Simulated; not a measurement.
**BiTeBr: energies, forces and stress near the listed structure**

A set of self-consistent runs on BiTeBr under moves of single atoms, random distortions, further strains and shifts, distortions that keep the symmetry, other functionals, to map its energy surface near the listed cell.

Program: an electronic-structure code. Level of theory: DFT PBE, scalar-relativistic, plane waves, PAW. These are calculated values, not measurements.

### 1 The system as given

The structure is trigonal, space group P3m1 (No. 156). Conventional cell: a = 4.310 Å, b = 4.310 Å, c = 6.808 Å, α = 90.00°, β = 90.00°, γ = 120.00°. Bi (site symmetry 3m) has 3 Te at 3.03 Å and 3 Br at 3.11 Å as nearest neighbours. Te (site symmetry 3m) is surrounded by 3 Bi at 3.03 Å. Around Br (site symmetry 3m) lie 3 Bi at 3.11 Å.

Structure file:

```cif
data_structure
_symmetry_space_group_name_H-M 'P 1'
_symmetry_Int_Tables_number 1
_cell_length_a 4.3096
_cell_length_b 4.3096
_cell_length_c 6.8078
_cell_angle_alpha 90.000
_cell_angle_beta 90.000
_cell_angle_gamma 120.000
_cell_volume 109.50
loop_
_atom_site_label
_atom_site_type_symbol
_atom_site_fract_x
_atom_site_fract_y
_atom_site_fract_z
_atom_site_occupancy
Bi1 Bi 0.00000 0.00000 0.00615 1
Te1 Te 0.33333 0.66667 0.26093 1
Br1 Br 0.66667 0.33333 0.73292 1
```

The structure comes from the Materials Project (structure only).

### 2 A change within a subgroup

What differs from the listed cell: strain xx, yy, zz, yz, xz, xy = +2.4, +4.7, +2.0, -0.5, -2.0, +0.4 %; atoms moved by 0.06 Å root mean square, at most 0.08 Å.

input.yaml reads:

```yaml
crystal:
  lattice:
    - [4.4122804217, 0.0160318056, -0.086192503]
    - [-2.19225626, 3.9009134301, 0.0227181946]
    - [-0.1361554644, -0.0371704418, 6.9431117516]
  atoms:
    - { symbol: Bi, position: [0.0048019207, 0.0003965442, -0.0036173577] }
    - { symbol: Te, position: [0.3372848398, 0.6661281201, 0.2611772978] }
    - { symbol: Br, position: [0.6579155599, 0.3334753357, 0.7424415288] }
basis:
  ecutwfc: 420
kpoints:
  mp_grid: { grid: [9, 9, 4] }
hamiltonian:
  xc: pbe
scf:
  occupations: { method: gaussian, width: 0.02 }
output:
  forces: true
  stress: true
  eigenvalues: true
```

The run is started by

```console
$ dft run input.yaml --threads 1 --pin off --max-ram 1331MiB --backend cpu --events-out ev --progress --plain --runs-dir out
```

Output, shortened:

```text
Warning: RAYON_NUM_THREADS=1 ignored (pool sized by the plan → 1); use --threads N
[...]
Pseudopotentials: kind: paw
Pseudopotential: Bi, paw, valence charge 15, recommended cutoff 420 eV (normal), Bi.paw
Pseudopotential: Te, paw, valence charge 16, recommended cutoff 420 eV (normal), Te.paw
Pseudopotential: Br, paw, valence charge 7, recommended cutoff 420 eV (normal), Br.paw
Functional definition: PBE
[...]
Crystal: 3 atoms, lattice volume = 119.699 Å³
Basis set: ecut = 420 eV, 2353 PW (Γ), exchange–correlation on 60×60×96 points (8 copies of the dense FFT grid, shifted against one another)
Bands: 23, of which v1, the nominal top of the filled ones, is band 19 counted from 1 (18 counted from 0)
Symmetry: 1 space group operations
Space group: P1 (ITA 1), of the structure as read, at distance tolerance 4.9e-5 Å
k-points: 163 of 324 (time reversal used)
[...]
SCF iter   1: F=—  HF=-22161.113812 eV  |F-HF|=—  |Δ(HF+E_count)|=         —  Δρ=1.72e-3  dr2=7.51e-3  ethr=1.77e-3  ⟨swp⟩=8.0  Hψ=19804  notcnv=0
[...]
SCF iter   7: F=-22161.111471 eV  HF=-22161.111471 eV  |F-HF|=1.48e-8  |Δ(HF+E_count)|=   2.15e-7  Δρ=2.49e-6  dr2=1.15e-8  ethr=2.63e-10  ⟨swp⟩=6.2  Hψ=17338  notcnv=0
[...]
SCF converged after 7 iterations
Free energy (F): -22161.111471 eV
[...]
E sigma→0 (E₀):  -22161.111471 eV
Fermi energy:    5.087559 eV
[...]
--- Forces (eV/Å), atoms counted from 1 ---
  atom   1  Bi    -0.10006245    -0.01185086     0.82990466
  atom   2  Te     0.20374723     0.00714492    -0.82044790
  atom   3  Br    -0.10368595     0.00470848    -0.00947934
[...]
--- Stress (GPa, compression-positive) ---
       -1.693588      -0.450099       0.858456
       -0.450099      -2.402746       0.011867
        0.858456       0.011867      -1.783002
  P = ⅓ Tr σ = -1.9598 GPa (-19.598 kbar)
--- Band table (eV; the first three rows and the last of 163) ---
  k-point 0: bands = ["-31.0949", "-31.0937", "-31.0880", "-31.0795", "-31.0787", "-17.9800", "-17.9784", "-17.9704", "-17.9658", "-17.9612", "-9.6539", "-6.6197", "-3.7413", "2.6491", "2.7187", "2.7450", "3.9326", "4.1635", "4.3902", "6.1329", "6.7515", "7.0834", "10.6474"]
[...]
```

It took 35 s on 1 thread of an x86-64 CPU, shared host; peak memory 0.67 GiB.

Sizes of the forces (eV/Å): Bi1 0.84, Te2 0.85, Br3 0.10.

### 3 A single atom displaced

Against the listed cell: atom 1 (Bi) moved by 0.04 Å.

input.yaml reads:

```yaml
crystal:
  lattice:
    - [4.3096251506, 0.0, 0.0]
    - [-2.1548125753, 3.7322448612, 0.0]
    - [0.0, 0.0, 6.80777322]
  atoms:
    - { symbol: Bi, position: [0.0104417434, 0.0, 0.00614795] }
    - { symbol: Te, position: [0.33333333, 0.66666667, 0.26093199] }
    - { symbol: Br, position: [0.66666667, 0.33333333, 0.73292006] }
basis:
  ecutwfc: 420
kpoints:
  mp_grid: { grid: [9, 9, 4] }
hamiltonian:
  xc: pbe
scf:
  occupations: { method: gaussian, width: 0.02 }
output:
  forces: true
  stress: true
  eigenvalues: true
```

The run is started by

```console
$ dft run input.yaml --threads 1 --pin off --max-ram 1331MiB --backend cpu --events-out ev --progress --plain --runs-dir out
```

Output, shortened:

```text
Warning: RAYON_NUM_THREADS=1 ignored (pool sized by the plan → 1); use --threads N
[...]
Pseudopotentials: kind: paw
Pseudopotential: Bi, paw, valence charge 15, recommended cutoff 420 eV (normal), Bi.paw
Pseudopotential: Te, paw, valence charge 16, recommended cutoff 420 eV (normal), Te.paw
Pseudopotential: Br, paw, valence charge 7, recommended cutoff 420 eV (normal), Br.paw
Functional definition: PBE
[...]
Crystal: 3 atoms, lattice volume = 109.500 Å³
Basis set: ecut = 420 eV, 2153 PW (Γ), exchange–correlation on 60×60×96 points (8 copies of the dense FFT grid, shifted against one another)
Bands: 23, of which v1, the nominal top of the filled ones, is band 19 counted from 1 (18 counted from 0)
Symmetry: 1 space group operations
Space group: P1 (ITA 1), of the structure as read, at distance tolerance 4.8e-5 Å
k-points: 163 of 324 (time reversal used)
[...]
SCF iter   1: F=—  HF=-22161.199251 eV  |F-HF|=—  |Δ(HF+E_count)|=         —  Δρ=1.53e-3  dr2=4.77e-3  ethr=1.77e-3  ⟨swp⟩=7.9  Hψ=19841  notcnv=0
[...]
SCF iter   6: F=-22161.197088 eV  HF=-22161.197088 eV  |F-HF|=5.11e-9  |Δ(HF+E_count)|=   7.17e-7  Δρ=4.05e-6  dr2=5.08e-8  ethr=2.63e-10  ⟨swp⟩=7.8  Hψ=19815  notcnv=0
[...]
SCF converged after 6 iterations
Free energy (F): -22161.197088 eV
[...]
E sigma→0 (E₀):  -22161.197088 eV
Fermi energy:    6.243826 eV
[...]
--- Forces (eV/Å), atoms counted from 1 ---
  atom   1  Bi    -0.14331929     0.00527910    -0.06827338
  atom   2  Te     0.13185158    -0.00580205     0.12012630
  atom   3  Br     0.01146675     0.00052294    -0.05169726
[...]
--- Stress (GPa, compression-positive) ---
        0.967061      -0.128445       0.299380
       -0.128445       0.948042      -0.016398
        0.299380      -0.016398       0.967086
  P = ⅓ Tr σ = 0.9607 GPa (9.607 kbar)
--- Band table (eV; the first three rows and the last of 163) ---
[... band rows left out ...]
[...]
```

Run time: 32 s. Hardware: 1 thread of an x86-64 CPU, shared host; peak memory 0.65 GiB.

Sizes of the forces (eV/Å): Bi1 0.16, Te2 0.18, Br3 0.05.

### 4 A change within the space group

Against the listed cell: strain xx, yy, zz, yz, xz, xy = +2.1, +2.1, +3.6, +0.0, +0.0, +0.0 %; atoms moved by 0.15 Å root mean square, at most 0.20 Å.

input.yaml reads:

```yaml
crystal:
  lattice:
    - [4.4006013375, 0.0, 0.0]
    - [-2.2003006688, 3.8110325502, 0.0]
    - [0.0, 0.0, 7.053601911]
  atoms:
    - { symbol: Bi, position: [0.0, 0.0, 0.0134098654] }
    - { symbol: Te, position: [0.33333333, 0.66666667, 0.2835435577] }
    - { symbol: Br, position: [0.66666667, 0.33333333, 0.7030465769] }
basis:
  ecutwfc: 420
kpoints:
  mp_grid: { grid: [9, 9, 4] }
hamiltonian:
  xc: pbe
scf:
  occupations: { method: gaussian, width: 0.02 }
output:
  forces: true
  stress: true
  eigenvalues: true
```

The run is started by

```console
$ dft run input.yaml --threads 1 --pin off --max-ram 1331MiB --backend cpu --events-out ev --progress --plain --runs-dir out
```

Output, shortened:

```text
Warning: RAYON_NUM_THREADS=1 ignored (pool sized by the plan → 1); use --threads N
[...]
Pseudopotentials: kind: paw
Pseudopotential: Bi, paw, valence charge 15, recommended cutoff 420 eV (normal), Bi.paw
Pseudopotential: Te, paw, valence charge 16, recommended cutoff 420 eV (normal), Te.paw
Pseudopotential: Br, paw, valence charge 7, recommended cutoff 420 eV (normal), Br.paw
Functional definition: PBE
[...]
Crystal: 3 atoms, lattice volume = 118.295 Å³
Basis set: ecut = 420 eV, 2321 PW (Γ), exchange–correlation on 60×60×96 points (8 copies of the dense FFT grid, shifted against one another)
Bands: 23, of which v1, the nominal top of the filled ones, is band 19 counted from 1 (18 counted from 0)
Symmetry: 6 space group operations
Space group: P3m1 (ITA 156), of the structure as read, at distance tolerance 4.9e-5 Å
k-points: 43 of 324 (time reversal used)
[...]
SCF iter   1: F=—  HF=-22160.927686 eV  |F-HF|=—  |Δ(HF+E_count)|=         —  Δρ=1.44e-3  dr2=6.08e-3  ethr=1.77e-3  ⟨swp⟩=8.3  Hψ=5341  notcnv=0
[...]
SCF iter   7: F=-22160.925868 eV  HF=-22160.925868 eV  |F-HF|=1.70e-8  |Δ(HF+E_count)|=   7.73e-8  Δρ=2.46e-6  dr2=1.32e-8  ethr=2.63e-10  ⟨swp⟩=5.9  Hψ=3818  notcnv=0
[...]
SCF converged after 7 iterations
Free energy (F): -22160.925868 eV
[...]
E sigma→0 (E₀):  -22160.925868 eV
Fermi energy:    5.413382 eV
[...]
--- Forces (eV/Å), atoms counted from 1 ---
  atom   1  Bi     0.00000000     0.00000000     0.39443613
  atom   2  Te    -0.00000000     0.00000000    -1.17604964
  atom   3  Br     0.00000000    -0.00000000     0.78156470
[...]
--- Stress (GPa, compression-positive) ---
       -2.969306      -0.000000      -0.000000
       -0.000000      -2.969306      -0.000000
       -0.000000       0.000000      -5.394857
  P = ⅓ Tr σ = -3.7778 GPa (-37.778 kbar)
--- Band table (eV; the first three rows and the last of 43) ---
[... band rows left out ...]
[...]
```

It took 9.7 s on 1 thread of an x86-64 CPU, shared host; peak memory 0.46 GiB.

### 5 Functional and cell changed: r2SCAN

The change: strain xx, yy, zz, yz, xz, xy = +4.6, +4.6, +4.6, +0.0, +0.0, +0.0 %.

input.yaml reads:

```yaml
crystal:
  lattice:
    - [4.5085574476, 0.0, 0.0]
    - [-2.2542787238, 3.904525284, 0.0]
    - [0.0, 0.0, 7.1220200318]
  atoms:
    - { symbol: Bi, position: [0.0, 0.0, 0.00614795] }
    - { symbol: Te, position: [0.33333333, 0.66666667, 0.26093199] }
    - { symbol: Br, position: [0.66666667, 0.33333333, 0.73292006] }
basis:
  ecutwfc: 500
kpoints:
  mp_grid: { grid: [9, 9, 4] }
hamiltonian:
  xc: r2scan
scf:
  occupations: { method: gaussian, width: 0.02 }
output:
  forces: true
  stress: true
  eigenvalues: true
```

The run is started by

```console
$ dft run input.yaml --threads 1 --pin off --max-ram 1331MiB --backend cpu --events-out ev --progress --plain --runs-dir out
```

Output, shortened:

```text
Warning: RAYON_NUM_THREADS=1 ignored (pool sized by the plan → 1); use --threads N
[...]
Pseudopotentials: kind: paw
Pseudopotential: Bi, paw, valence charge 15, recommended cutoff 500 eV (meta_gga), Bi.paw
Pseudopotential: Te, paw, valence charge 16, recommended cutoff 500 eV (meta_gga), Te.paw
Pseudopotential: Br, paw, valence charge 7, recommended cutoff 500 eV (meta_gga), Br.paw
Functional definition: r2SCAN
[...]
Crystal: 3 atoms, lattice volume = 125.374 Å³
Basis set: ecut = 500 eV, 3199 PW (Γ), exchange–correlation on 144×144×216 points (64 copies of the dense FFT grid, shifted against one another)
Bands: 23, of which v1, the nominal top of the filled ones, is band 19 counted from 1 (18 counted from 0)
Symmetry: 6 space group operations
Space group: P3m1 (ITA 156), of the structure as read, at distance tolerance 5.0e-5 Å
k-points: 43 of 324 (time reversal used)
[...]
SCF iter   1: F=—  HF=-22200.198567 eV  |F-HF|=—  |Δ(HF+E_count)|=         —  Δρ=3.76e-3  dr2=4.54e-2  dr2_τ=6.31e-3  ethr=1.77e-3  ⟨swp⟩=8.3  Hψ=5638  notcnv=0
[...]
SCF iter   7: F=-22200.193897 eV  HF=-22200.193897 eV  |F-HF|=3.24e-8  |Δ(HF+E_count)|=   7.26e-7  Δρ=4.44e-6  dr2=4.89e-8  dr2_τ=1.01e-9  ethr=2.63e-10  ⟨swp⟩=8.0  Hψ=5634  notcnv=0
[...]
SCF converged after 7 iterations
Free energy (F): -22200.193897 eV
[...]
E sigma→0 (E₀):  -22200.193897 eV
Fermi energy:    4.464476 eV
[...]
--- Forces (eV/Å), atoms counted from 1 ---
  atom   1  Bi     0.00000000    -0.00000000     0.47065102
  atom   2  Te    -0.00000000    -0.00000000    -0.99834607
  atom   3  Br     0.00000000     0.00000000     0.52774669
[...]
--- Stress (GPa, compression-positive) ---
       -4.124121       0.000000      -0.000000
        0.000000      -4.124121       0.000000
       -0.000000       0.000000      -4.088337
  P = ⅓ Tr σ = -4.1122 GPa (-41.122 kbar)
--- Band table (eV; the first three rows and the last of 43) ---
[... band rows left out ...]
[...]
```

It took 23 s on 1 thread of an x86-64 CPU, shared host; peak memory 0.74 GiB.

(Part 1 of 2 ends here.)
